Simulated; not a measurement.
# SiTe4H: a trial structure relaxed, part 2 of 4

Aim: relax a trial structure of SiTe4H and see where it ends.

DFT PBE, scalar-relativistic, plane waves, PAW. Earlier steps stand in the parts before.

## Step 3: Coarse relaxation

File input.yaml:

```yaml
crystal:
  lattice:
    - [4.25256807, 0.0, 0.0]
    - [-2.12628404, 3.68283198, 0.0]
    - [0.0, 0.0, 8.42211998]
  atoms:
    - { symbol: Si, position: [0.0, 0.0, 0.5] }
    - { symbol: Te, position: [0.33333333, 0.66666667, 0.75315601] }
    - { symbol: Te, position: [0.33333333, 0.66666667, 0.24684399] }
    - { symbol: Te, position: [0.66666667, 0.33333333, 0.75315601] }
    - { symbol: Te, position: [0.66666667, 0.33333333, 0.24684399] }
    - { symbol: H, position: [0.0, 0.0, 0.0] }
basis:
  ecutwfc: 420
kpoints:
  mp_grid: { grid: [6, 6, 2] }
hamiltonian:
  xc: pbe
scf:
  occupations: { method: gaussian, width: 0.1 }
  lower_state_search: "off"
output:
  forces: true
  stress: true
  eigenvalues: true
relax:
  adjacent_minimum: "off"
  f_tol: 0.04
  max_steps: 70
  cell: { stress_tol: 0.4 }
```

Command:

```
$ dft run input.yaml --threads 1 --pin off --max-ram 2560MiB --backend cpu --events-out ev --progress --plain --runs-dir out
```

Standard output:

```text
Warning: RAYON_NUM_THREADS=1 ignored (pool sized by the plan → 1); use --threads N
Engine: dft, x86_64-unknown-linux-gnu
Pseudopotentials: kind: paw
Pseudopotential: Si, paw, valence charge 4, recommended cutoff 420 eV (normal), Si.paw
Pseudopotential: Te, paw, valence charge 16, recommended cutoff 420 eV (normal), Te.paw
Pseudopotential: H, paw, valence charge 1, recommended cutoff 420 eV (normal), H.paw
Functional definition: PBE
  parameter kappa = 0.804
  parameter beta = 0.06672455060314922
  exchange = pbe_x(kappa = kappa, mu = beta*pi^2/3)
  correlation = pbe_c(beta = beta)
Crystal: 6 atoms, lattice volume = 131.903 Å³
Basis set: ecut = 420 eV, 2567 PW (Γ), exchange–correlation on 60×60×120 points (8 copies of the dense FFT grid, shifted against one another)
Bands: 42, of which v1, the nominal top of the filled ones, is band 35 counted from 1 (34 counted from 0)
Symmetry: 24 space group operations
Space group: P6/mmm (ITA 191), of the structure as read, at distance tolerance 5.1e-5 Å
k-points: 14 of 72
Non-local potential: Si, projectors of the file, l = 0: 2, l = 1: 2, l = 2: 2
Non-local potential: Te, projectors of the file, l = 0: 2, l = 1: 2, l = 2: 2, l = 3: 2
Non-local potential: H, projectors of the file, l = 0: 2, l = 1: 1
PAW form: soft (Blöchl's): semilocal exchange-correlation on the pseudo side does not see the compensation charge
PAW one-centre angular grid: Si, 110 points (default); XC on 64 Gauss nodes
PAW one-centre angular grid: Te, 590 points (default); XC on 64 Gauss nodes
PAW one-centre angular grid: H, 110 points (default); XC on 64 Gauss nodes
Initial density: superposition of atomic densities (neutral atoms: chi_scale 0, normalization atom), corrected by the library's trained network
Initial wavefunctions: pseudopotential atomic-orbital guess
Functional: x = pbe(κ = 0.804, μ = 0.2195149727645171), c = pbe(β = 0.06672455060314922)
SCF iter   1: F=—  HF=-28558.737703 eV  |F-HF|=—  |Δ(HF+E_count)|=         —  Δρ=9.82e-3  dr2=4.96e-1  ethr=1.77e-3  ⟨swp⟩=8.6  Hψ=2714  notcnv=0
preconditioner: auto → Kerker (q_TF=auto, 2.449 Å⁻¹)  [metal: Δε(μ)=0.008 eV  Ē_g=9.217 eV  σ=0.100 eV  W_gap=0.05  n_scr=36 (ndim 8)  ℏωp=17.4 eV  f_vac=0.001  D(μ)=3.17/eV (n_scr^D=22)]
SCF iter   2: F=—  HF=-28558.686437 eV  |F-HF|=—  |Δ(HF+E_count)|=   5.13e-2  Δρ=5.80e-3  dr2=1.94e-1  ethr=7.19e-4  ⟨swp⟩=1.3  Hψ=704  notcnv=0  defer=1
SCF iter   3: F=—  HF=-28558.658043 eV  |F-HF|=—  |Δ(HF+E_count)|=   2.84e-2  Δρ=1.41e-3  dr2=2.70e-3  ethr=2.82e-4  ⟨swp⟩=2.0  Hψ=722  notcnv=0  defer=1
SCF iter   4: F=—  HF=-28558.657931 eV  |F-HF|=—  |Δ(HF+E_count)|=   1.12e-4  Δρ=3.17e-4  dr2=2.69e-4  ethr=3.91e-6  ⟨swp⟩=2.0  Hψ=729  notcnv=0  defer=2
SCF iter   5: F=—  HF=-28558.657944 eV  |F-HF|=—  |Δ(HF+E_count)|=   1.28e-5  Δρ=1.12e-4  dr2=3.35e-5  ethr=3.90e-7  ⟨swp⟩=1.9  Hψ=601  notcnv=0  defer=2
SCF iter   6: F=—  HF=-28558.657932 eV  |F-HF|=—  |Δ(HF+E_count)|=   1.16e-5  Δρ=3.43e-5  dr2=2.05e-6  ethr=4.86e-8  ⟨swp⟩=2.1  Hψ=726  notcnv=0  defer=2
SCF iter   7: F=—  HF=-28558.657932 eV  |F-HF|=—  |Δ(HF+E_count)|=   1.64e-7  Δρ=9.39e-6  dr2=1.92e-7  ethr=2.97e-9  ⟨swp⟩=2.0  Hψ=956  notcnv=0  defer=2
SCF iter   8: F=-28558.657932 eV  HF=-28558.657932 eV  |F-HF|=1.65e-8  |Δ(HF+E_count)|=   5.62e-8  Δρ=3.89e-6  dr2=3.71e-8  ethr=1.45e-10  ⟨swp⟩=11.6  Hψ=2480  notcnv=0
SCF 1 converged in 8 iterations: F = -28558.657932 eV  dr2 = 3.71e-8
relax step   1: F+E_penalty+E_count = -28558.65793220 eV  Δ(F+E_penalty+E_count) = +0.000e0 eV  max|allowed force component| = 2.021e-2 eV/Å  Δτ_max = 0.0000 Å  P = +37.090 GPa  Ω = 131.903 Å³  (8 SCF iters, dr2 threshold 1.00e-7 eV, accepted)
Crystal: 6 atoms, lattice volume = 144.312 Å³
Basis set: ecut = 420 eV, 2829 PW (Γ), exchange–correlation on 60×60×120 points (8 copies of the dense FFT grid, shifted against one another)
Initial density: handed on by an earlier stage of this run
Initial wavefunctions: those handed on with the density
iter 1 solved again at ethr=3.97e-4 eV; its pass at ethr=3.10e-3 eV (dr2=2.74e-1 eV) is discarded
SCF iter   1: F=—  HF=-28562.372692 eV  |F-HF|=—  |Δ(HF+E_count)|=         —  Δρ=7.84e-3  dr2=2.75e-1  ethr=3.97e-4  ⟨swp⟩=1.0  Hψ=3387  notcnv=0
preconditioner: auto → Kerker (q_TF=auto, 2.413 Å⁻¹)  [metal: Δε(μ)=0.030 eV  Ē_g=8.658 eV  σ=0.100 eV  W_gap=0.16  n_scr=36 (ndim 8)  ℏωp=16.6 eV  f_vac=0.000  D(μ)=5.08/eV (n_scr^D=36)]
SCF iter   2: F=—  HF=-28562.346975 eV  |F-HF|=—  |Δ(HF+E_count)|=   2.57e-2  Δρ=4.54e-3  dr2=1.04e-1  ethr=3.97e-4  ⟨swp⟩=1.0  Hψ=588  notcnv=0
SCF iter   3: F=—  HF=-28562.332507 eV  |F-HF|=—  |Δ(HF+E_count)|=   1.45e-2  Δρ=6.57e-4  dr2=2.41e-3  ethr=1.51e-4  ⟨swp⟩=2.0  Hψ=631  notcnv=0
SCF iter   4: F=—  HF=-28562.332705 eV  |F-HF|=—  |Δ(HF+E_count)|=   1.98e-4  Δρ=2.22e-4  dr2=1.29e-4  ethr=3.50e-6  ⟨swp⟩=2.0  Hψ=730  notcnv=0
SCF iter   5: F=—  HF=-28562.332725 eV  |F-HF|=—  |Δ(HF+E_count)|=   2.01e-5  Δρ=1.05e-4  dr2=3.09e-5  ethr=1.86e-7  ⟨swp⟩=2.5  Hψ=857  notcnv=0
SCF iter   6: F=—  HF=-28562.332733 eV  |F-HF|=—  |Δ(HF+E_count)|=   8.23e-6  Δρ=3.15e-5  dr2=6.13e-6  ethr=4.48e-8  ⟨swp⟩=2.0  Hψ=731  notcnv=0
SCF iter   7: F=—  HF=-28562.332733 eV  |F-HF|=—  |Δ(HF+E_count)|=   3.30e-7  Δρ=1.52e-5  dr2=1.21e-6  ethr=8.89e-9  ⟨swp⟩=2.4  Hψ=788  notcnv=0
SCF iter   8: F=-28562.332733 eV  HF=-28562.332733 eV  |F-HF|=1.08e-8  |Δ(HF+E_count)|=   1.27e-8  Δρ=3.77e-6  dr2=2.55e-8  ethr=8.70e-10  ⟨swp⟩=8.0  Hψ=2391  notcnv=0
SCF 2 converged in 8 iterations: F = -28562.332733 eV  dr2 = 2.55e-8
relax step   2: F+E_penalty+E_count = -28562.33273285 eV  Δ(F+E_penalty+E_count) = -3.675e0 eV  max|allowed force component| = 9.047e-2 eV/Å  Δτ_max = 0.0012 Å  P = +20.646 GPa  Ω = 144.312 Å³  energy of the carried Pulay correction = -4.011e-3 eV  (8 SCF iters, dr2 threshold 6.00e-7 eV, accepted)
Crystal: 6 atoms, lattice volume = 154.809 Å³
Basis set: ecut = 420 eV, 3045 PW (Γ), exchange–correlation on 60×60×120 points (8 copies of the dense FFT grid, shifted against one another)
iter 1 solved again at ethr=1.92e-4 eV; its pass at ethr=3.10e-3 eV (dr2=1.32e-1 eV) is discarded
SCF iter   1: F=—  HF=-28564.577731 eV  |F-HF|=—  |Δ(HF+E_count)|=         —  Δρ=5.79e-3  dr2=1.33e-1  ethr=1.92e-4  ⟨swp⟩=1.3  Hψ=3336  notcnv=0
preconditioner: auto → Kerker (q_TF=auto, 2.385 Å⁻¹)  [metal: Δε(μ)=0.092 eV  Ē_g=8.122 eV  σ=0.100 eV  W_gap=0.44  n_scr=36 (ndim 8)  ℏωp=16.1 eV  f_vac=0.000  D(μ)=4.55/eV (n_scr^D=36)]
SCF iter   2: F=—  HF=-28564.562889 eV  |F-HF|=—  |Δ(HF+E_count)|=   1.48e-2  Δρ=3.30e-3  dr2=5.01e-2  ethr=1.92e-4  ⟨swp⟩=1.0  Hψ=596  notcnv=0
preconditioner: auto → Resta (q_TF=auto, 2.385 Å⁻¹)  ε∞=4.9  [insulator: Δε(μ)=0.109 eV  Ē_g=8.115 eV  σ=0.100 eV  W_gap=0.53  n_scr=36 (ndim 8)  ℏωp=16.1 eV  f_vac=0.000  D(μ)=4.56/eV (n_scr^D=36)  ε∞_Penn≈4.9]
SCF iter   3: F=—  HF=-28564.555065 eV  |F-HF|=—  |Δ(HF+E_count)|=   7.82e-3  Δρ=4.16e-4  dr2=2.61e-4  ethr=7.26e-5  ⟨swp⟩=2.0  Hψ=661  notcnv=0
SCF iter   4: F=—  HF=-28564.555282 eV  |F-HF|=—  |Δ(HF+E_count)|=   2.17e-4  Δρ=1.54e-4  dr2=3.88e-5  ethr=3.78e-7  ⟨swp⟩=2.4  Hψ=800  notcnv=0
SCF iter   5: F=—  HF=-28564.555316 eV  |F-HF|=—  |Δ(HF+E_count)|=   3.42e-5  Δρ=2.97e-5  dr2=3.71e-6  ethr=5.62e-8  ⟨swp⟩=2.0  Hψ=763  notcnv=0
SCF iter   6: F=—  HF=-28564.555318 eV  |F-HF|=—  |Δ(HF+E_count)|=   1.81e-6  Δρ=1.31e-5  dr2=7.88e-7  ethr=8.70e-10  ⟨swp⟩=7.9  Hψ=2493  notcnv=0
SCF iter   7: F=-28564.555318 eV  HF=-28564.555318 eV  |F-HF|=6.98e-10  |Δ(HF+E_count)|=   4.93e-8  Δρ=3.67e-6  dr2=3.08e-8  ethr=8.70e-10  ⟨swp⟩=4.1  Hψ=1838  notcnv=0
SCF 3 converged in 7 iterations: F = -28564.555318 eV  dr2 = 3.08e-8
relax step   3: F+E_penalty+E_count = -28564.55531815 eV  Δ(F+E_penalty+E_count) = -2.223e0 eV  max|allowed force component| = 1.776e-1 eV/Å  Δτ_max = 0.0182 Å  P = +10.215 GPa  Ω = 154.809 Å³  energy of the carried Pulay correction = -7.249e-3 eV  (7 SCF iters, dr2 threshold 6.00e-7 eV, accepted)
[... from here on, the SCF cycles and remarks between the steps are left out ...]
relax step   4: F+E_penalty+E_count = -28565.80259492 eV  Δ(F+E_penalty+E_count) = -1.247e0 eV  max|allowed force component| = 6.306e-2 eV/Å  Δτ_max = 0.0600 Å  P = +3.376 GPa  Ω = 160.700 Å³  energy of the carried Pulay correction = -9.212e-3 eV  (7 SCF iters, dr2 threshold 6.00e-7 eV, accepted)
relax step   5: F+E_penalty+E_count = -28566.23188988 eV  Δ(F+E_penalty+E_count) = -4.293e-1 eV  max|allowed force component| = 9.932e-2 eV/Å  Δτ_max = 0.0023 Å  P = +0.874 GPa  Ω = 159.411 Å³  energy of the carried Pulay correction = -9.166e-3 eV  (7 SCF iters, dr2 threshold 6.00e-7 eV, accepted)
relax step   6: F+E_penalty+E_count = -28566.51300187 eV  Δ(F+E_penalty+E_count) = -2.811e-1 eV  max|allowed force component| = 1.115e-1 eV/Å  Δτ_max = 0.0098 Å  P = +0.124 GPa  Ω = 155.422 Å³  energy of the carried Pulay correction = -8.349e-3 eV  (6 SCF iters, dr2 threshold 6.00e-7 eV, accepted)
relax step   7: F+E_penalty+E_count = -28566.95010297 eV  Δ(F+E_penalty+E_count) = -4.371e-1 eV  max|allowed force component| = 7.313e-2 eV/Å  Δτ_max = 0.0134 Å  P = +0.041 GPa  Ω = 150.432 Å³  energy of the carried Pulay correction = -7.207e-3 eV  (6 SCF iters, dr2 threshold 6.00e-7 eV, accepted)
relax step   8: F+E_penalty+E_count = -28567.09926506 eV  Δ(F+E_penalty+E_count) = -1.492e-1 eV  max|allowed force component| = 3.152e-1 eV/Å  Δτ_max = 0.0079 Å  P = +1.255 GPa  Ω = 144.820 Å³  energy of the carried Pulay correction = -5.824e-3 eV  (6 SCF iters, dr2 threshold 6.00e-7 eV, accepted)
relax step   9: F+E_penalty+E_count = -28567.13678005 eV  Δ(F+E_penalty+E_count) = -3.751e-2 eV  max|allowed force component| = 2.653e-2 eV/Å  Δτ_max = 0.0193 Å  P = -0.288 GPa  Ω = 148.142 Å³  energy of the carried Pulay correction = -6.718e-3 eV  (5 SCF iters, dr2 threshold 6.00e-7 eV, accepted)
relax step  10: F+E_penalty+E_count = -28567.14141727 eV  Δ(F+E_penalty+E_count) = -4.637e-3 eV  max|allowed force component| = 4.381e-2 eV/Å  Δτ_max = 0.0071 Å  P = -0.052 GPa  Ω = 147.218 Å³  energy of the carried Pulay correction = -6.480e-3 eV  (4 SCF iters, dr2 threshold 6.00e-7 eV, accepted)
relax step  11: F+E_penalty+E_count = -28567.14187149 eV  Δ(F+E_penalty+E_count) = -4.542e-4 eV  max|allowed force component| = 8.095e-3 eV/Å  Δτ_max = 0.0046 Å  P = -0.032 GPa  Ω = 147.299 Å³  energy of the carried Pulay correction = -6.498e-3 eV  (5 SCF iters, dr2 threshold 1.20e-7 eV, accepted)
relax step  12: F+E_penalty+E_count = -28567.33994780 eV  Δ(F+E_penalty+E_count) = -1.981e-1 eV  max|allowed force component| = 7.512e-3 eV/Å  Δτ_max = 0.0000 Å  P = +2.079 GPa  Ω = 147.299 Å³  stress off target by 3.08e0 GPa  SCF on the basis re-selected at this cell (its energy is not comparable with the rows above)  (6 SCF iters)
relax step  13: F+E_penalty+E_count = -28567.38738072 eV  Δ(F+E_penalty+E_count) = -4.743e-2 eV  max|allowed force component| = 4.028e-2 eV/Å  Δτ_max = 0.0121 Å  P = -0.009 GPa  Ω = 153.254 Å³  energy of the carried Pulay correction = -1.500e-3 eV  (6 SCF iters, dr2 threshold 6.00e-7 eV, accepted)
relax step  14: F+E_penalty+E_count = -28567.38809737 eV  Δ(F+E_penalty+E_count) = -7.167e-4 eV  max|allowed force component| = 1.891e-2 eV/Å  Δτ_max = 0.0084 Å  P = -0.035 GPa  Ω = 153.154 Å³  energy of the carried Pulay correction = -1.474e-3 eV  (5 SCF iters, dr2 threshold 1.01e-7 eV, accepted)
iter 1 solved again at ethr=2.03e-7 eV; its pass at ethr=3.10e-3 eV (dr2=1.40e-4 eV) is discarded
SCF iter   1: F=—  HF=-28567.388431 eV  |F-HF|=—  |Δ(HF+E_count)|=         —  Δρ=2.61e-4  dr2=2.81e-6  ethr=2.03e-7  ⟨swp⟩=3.9  Hψ=4011  notcnv=0
preconditioner: auto → Kerker (q_TF=auto, 2.389 Å⁻¹)  [metal: Δε(μ)=0.044 eV  Ē_g=7.638 eV  σ=0.100 eV  W_gap=0.24  n_scr=28 (ndim 8)  ℏωp=16.2 eV  f_vac=0.000  D(μ)=2.82/eV (n_scr^D=20)]
SCF iter   2: F=—  HF=-28567.389243 eV  |F-HF|=—  |Δ(HF+E_count)|=   8.12e-4  Δρ=1.32e-4  dr2=7.03e-7  ethr=4.07e-9  ⟨swp⟩=2.9  Hψ=1117  notcnv=0
SCF iter   3: F=—  HF=-28567.389513 eV  |F-HF|=—  |Δ(HF+E_count)|=   2.70e-4  Δρ=1.18e-5  dr2=2.18e-8  ethr=1.02e-9  ⟨swp⟩=2.0  Hψ=716  notcnv=0
SCF iter   4: F=—  HF=-28567.389515 eV  |F-HF|=—  |Δ(HF+E_count)|=   2.00e-6  Δρ=1.55e-6  dr2=5.34e-9  ethr=5.57e-12  ⟨swp⟩=7.4  Hψ=2346  notcnv=0
SCF iter   5: F=-28567.389515 eV  HF=-28567.389515 eV  |F-HF|=2.11e-10  |Δ(HF+E_count)|=   2.15e-8  Δρ=4.16e-7  dr2=3.11e-10  ethr=5.57e-12  ⟨swp⟩=4.9  Hψ=1901  notcnv=0
SCF 15 converged in 5 iterations: F = -28567.389515 eV  dr2 = 3.11e-10
relax step  15: F+E_penalty+E_count = -28567.38951488 eV  Δ(F+E_penalty+E_count) = -1.418e-3 eV  max|allowed force component| = 1.896e-2 eV/Å  Δτ_max = 0.0000 Å  P = -0.039 GPa  Ω = 153.154 Å³  stress off target by 5.08e-2 GPa  SCF on the basis re-selected at this cell (its energy is not comparable with the rows above)  (5 SCF iters)
basis re-selected at this cell: Δ(F+E_penalty+E_count) = -1.418e-3 eV, ΔP = -0.004 GPa vs the last step (what re-selecting the basis moved, of the pressure what is left beyond the Pulay correction that the steps carried, after the strain that the cell walked since its last selection, with what the two solves' SCF thresholds leave and, on support functions, any second-order correction that the steps lacked; it is no measure of the basis error at this ecutwfc). This SCF's stress stands 5.08e-2 GPa from its target on what of the cell is left free (relax.cell.stress_tol is 4.00e-1 GPa) and its largest allowed force component is 1.90e-2 eV/Å (relax.f_tol is 4.00e-2 eV/Å): within both
SCF converged after 5 iterations
Free energy (F): -28567.389515 eV
Harris-Foulkes:  -28567.389515 eV  (|F-HF|=2.11e-10)
Internal energy: -28567.375430 eV  (E = F + TS)
E sigma→0 (E₀):  -28567.382472 eV
Entropy (-TS):   -0.014085 eV (-2.347 meV/atom)
Fermi energy:    8.801255 eV
--- Per-component energies (eV) ---
  E_band       = -1045.013588
  E_kinetic    = 766.019686
  E_local      = -5502.102646  (includes V_loc(G=0)·N_el)
  E_nonlocal   = -1215.426524
  E_hartree    = 3446.973817
  E_xc         = -557.915800
  E_vxc        = -470.054808  (∫ρ·V_xc dr)
  E_paw        = -19158.627501  (= ΣΔE_a)
  E_vpaw       = -1517.396127  (= ΣTr[D̂ρ^β])
  E_aug_tail   = -0.001596  (compensation charges beyond the density's cutoff)
  E_ewald      = -6346.294867
  E_smearing   = -0.014085  (= −TS)
  E_closure    = 0.000000  (closes the sum)
  Σ components = -28567.389515   (vs F -28567.389515, Δ=0.00e0)
--- Forces (eV/Å), atoms counted from 1 ---
  atom   1  Si     0.00000000     0.00000000     0.00000000
  atom   2  Te     0.00000000     0.00000000    -0.01895644
  atom   3  Te     0.00000000     0.00000000     0.01895644
  atom   4  Te    -0.00000000    -0.00000000    -0.01895644
  atom   5  Te    -0.00000000    -0.00000000     0.01895644
  atom   6  H      0.00000000     0.00000000     0.00000000
  max |Σ_I F_I| component: 5.78e-18 eV/Å
--- Stress (GPa, compression-positive) ---
       -0.050801       0.000000       0.000000
        0.000000      -0.050801      -0.000000
        0.000000      -0.000000      -0.016564
  P = ⅓ Tr σ = -0.0394 GPa (-0.394 kbar)
--- Band table (eV; the first three rows and the last of 14) ---
  k-point 0: bands = ["-28.6195", "-28.6195", "-28.6175", "-28.6175", "-28.5865", "-28.5849", "-28.5849", "-28.5831", "-28.5831", "-28.5674", "-28.5674", "-28.5486", "-28.5482", "-28.5482", "-28.5450", "-28.5450", "-28.5280", "-28.5280", "-28.5100", "-28.4702", "-5.0393", "-2.9870", "-1.5154", "0.5857", "1.6732", "3.8424", "4.0173", "4.0173", "5.6689", "5.7009", "5.7009", "6.1098", "6.1098", "8.4369", "8.9780", "9.1067", "9.1067", "10.6830", "11.3705", "11.3705", "12.5523", "12.5523"]
  k-point 1: bands = ["-28.6189", "-28.6189", "-28.6181", "-28.6181", "-28.5843", "-28.5843", "-28.5836", "-28.5836", "-28.5617", "-28.5604", "-28.5604", "-28.5520", "-28.5520", "-28.5421", "-28.5421", "-28.5349", "-28.5342", "-28.5342", "-28.5232", "-28.4958", "-4.5385", "-3.9223", "-0.9522", "-0.4612", "2.4947", "4.4916", "4.4916", "4.9687", "4.9687", "5.9470", "5.9762", "6.3325", "6.3325", "7.3843", "8.2828", "8.2828", "8.4593", "9.2559", "11.1055", "12.4296", "12.4296", "14.7331"]
  k-point 2: bands = ["-28.6236", "-28.6215", "-28.6214", "-28.6187", "-28.5942", "-28.5841", "-28.5807", "-28.5790", "-28.5745", "-28.5677", "-28.5664", "-28.5494", "-28.5492", "-28.5479", "-28.5452", "-28.5441", "-28.5289", "-28.5278", "-28.5062", "-28.4718", "-4.8923", "-2.8472", "-1.8658", "0.2050", "1.6860", "3.3881", "3.6989", "4.4591", "5.4082", "5.5117", "5.9830", "6.7398", "7.1943", "8.1784", "8.2449", "9.5843", "10.1743", "10.9214", "11.0188", "11.0373", "12.8590", "13.1149"]
  k-point 13: bands = ["-28.6386", "-28.6376", "-28.6086", "-28.6086", "-28.6060", "-28.6060", "-28.5644", "-28.5638", "-28.5622", "-28.5537", "-28.5513", "-28.5513", "-28.5431", "-28.5431", "-28.5403", "-28.5354", "-28.5354", "-28.5325", "-28.5101", "-28.5101", "-3.1051", "-3.1051", "-2.5864", "-2.5864", "0.9523", "3.4251", "5.4943", "6.2924", "6.2924", "6.6893", "6.6893", "7.2502", "7.2502", "7.7518", "7.7518", "8.0654", "10.0993", "11.1992", "11.4024", "11.4024", "11.6259", "13.2832"]
--- Relaxed structure (13 steps of the walk, 13 accepted, 2 SCFs on fresh bases) ---
  F+E_penalty+E_count = -28567.38951488 eV   max|allowed force component| = 1.896e-2 eV/Å   (the final SCF, on the basis selected at the relaxed cell)
  cell:  # Å, volume = 153.1543 Å³
    - [5.30777262256412, 3.6030509711290513e-9, -5.137999160813466e-19]
    - [-2.6538863144023934, 4.596665926850555, 2.568999583427268e-19]
    - [-1.0175697290877953e-18, 2.841272622917498e-33, 6.277317244547827]
  atoms:
    - { symbol: Si, position: [2.407412430484045e-35, -4.0832622044396907e-35, 0.4999999999999999] }
    - { symbol: Te, position: [0.3333333333333332, 0.6666666666666665, 0.7419248894502859] }
    - { symbol: Te, position: [0.3333333333333332, 0.6666666666666665, 0.258075110549714] }
    - { symbol: Te, position: [0.6666666666666665, 0.3333333333333333, 0.7419248894502859] }
    - { symbol: Te, position: [0.6666666666666665, 0.3333333333333333, 0.258075110549714] }
    - { symbol: H, position: [-2.5230578414943603e-34, -1.1832154436361959e-34, -3.861980742592689e-20] }
```

Run time: 1.7 min. Hardware: 1 thread of Intel Xeon at 2.70GHz, shared host; peak memory 0.45 GiB.

Relaxation path:

```
step  E - E(step 1) (eV/cell)  largest force component (eV/Å)  pressure (GPa)  volume (Å³)
   1                   0.0000                          0.0202           37.09       131.90
   2                  -3.6748                          0.0905           20.65       144.31
   3                  -5.8974                          0.1776           10.21       154.81
   4                  -7.1447                          0.0631            3.38       160.70
   5                  -7.5740                          0.0993            0.87       159.41
   6                  -7.8551                          0.1115            0.12       155.42
   7                  -8.2922                          0.0731            0.04       150.43
   8                  -8.4413                          0.3152            1.25       144.82
   9                  -8.4788                          0.0265           -0.29       148.14
  10                  -8.4835                          0.0438           -0.05       147.22
  11                  -8.4839                          0.0081           -0.03       147.30
  12                  -8.6820                          0.0075            2.08       147.30
  13                  -8.7294                          0.0403           -0.01       153.25
  14                  -8.7302                          0.0189           -0.04       153.15
  15                  -8.7316                          0.0190           -0.04       153.15
```

Step 1 is the start. Steps 12, 15 each repeat the geometry before them on a plane-wave basis chosen anew, so the energy can jump there without any move.

|  | before | after | change |
| --- | --- | --- | --- |
| a (Å) | 4.253 | 5.308 | +24.8 % |
| b (Å) | 4.253 | 5.308 | +24.8 % |
| c (Å) | 8.422 | 6.277 | -25.5 % |
| volume (Å³/atom) | 21.98 | 25.53 | +16.1 % |
| shortest distance (Å) | 2.455 | 3.037 | +23.7 % |
| space group (0.01 Å) | P6/mmm | P6/mmm | same |

Forces and stress were held to the start's 24 operations: a distortion of lower symmetry was not tested.

[end of part 2 of 4]
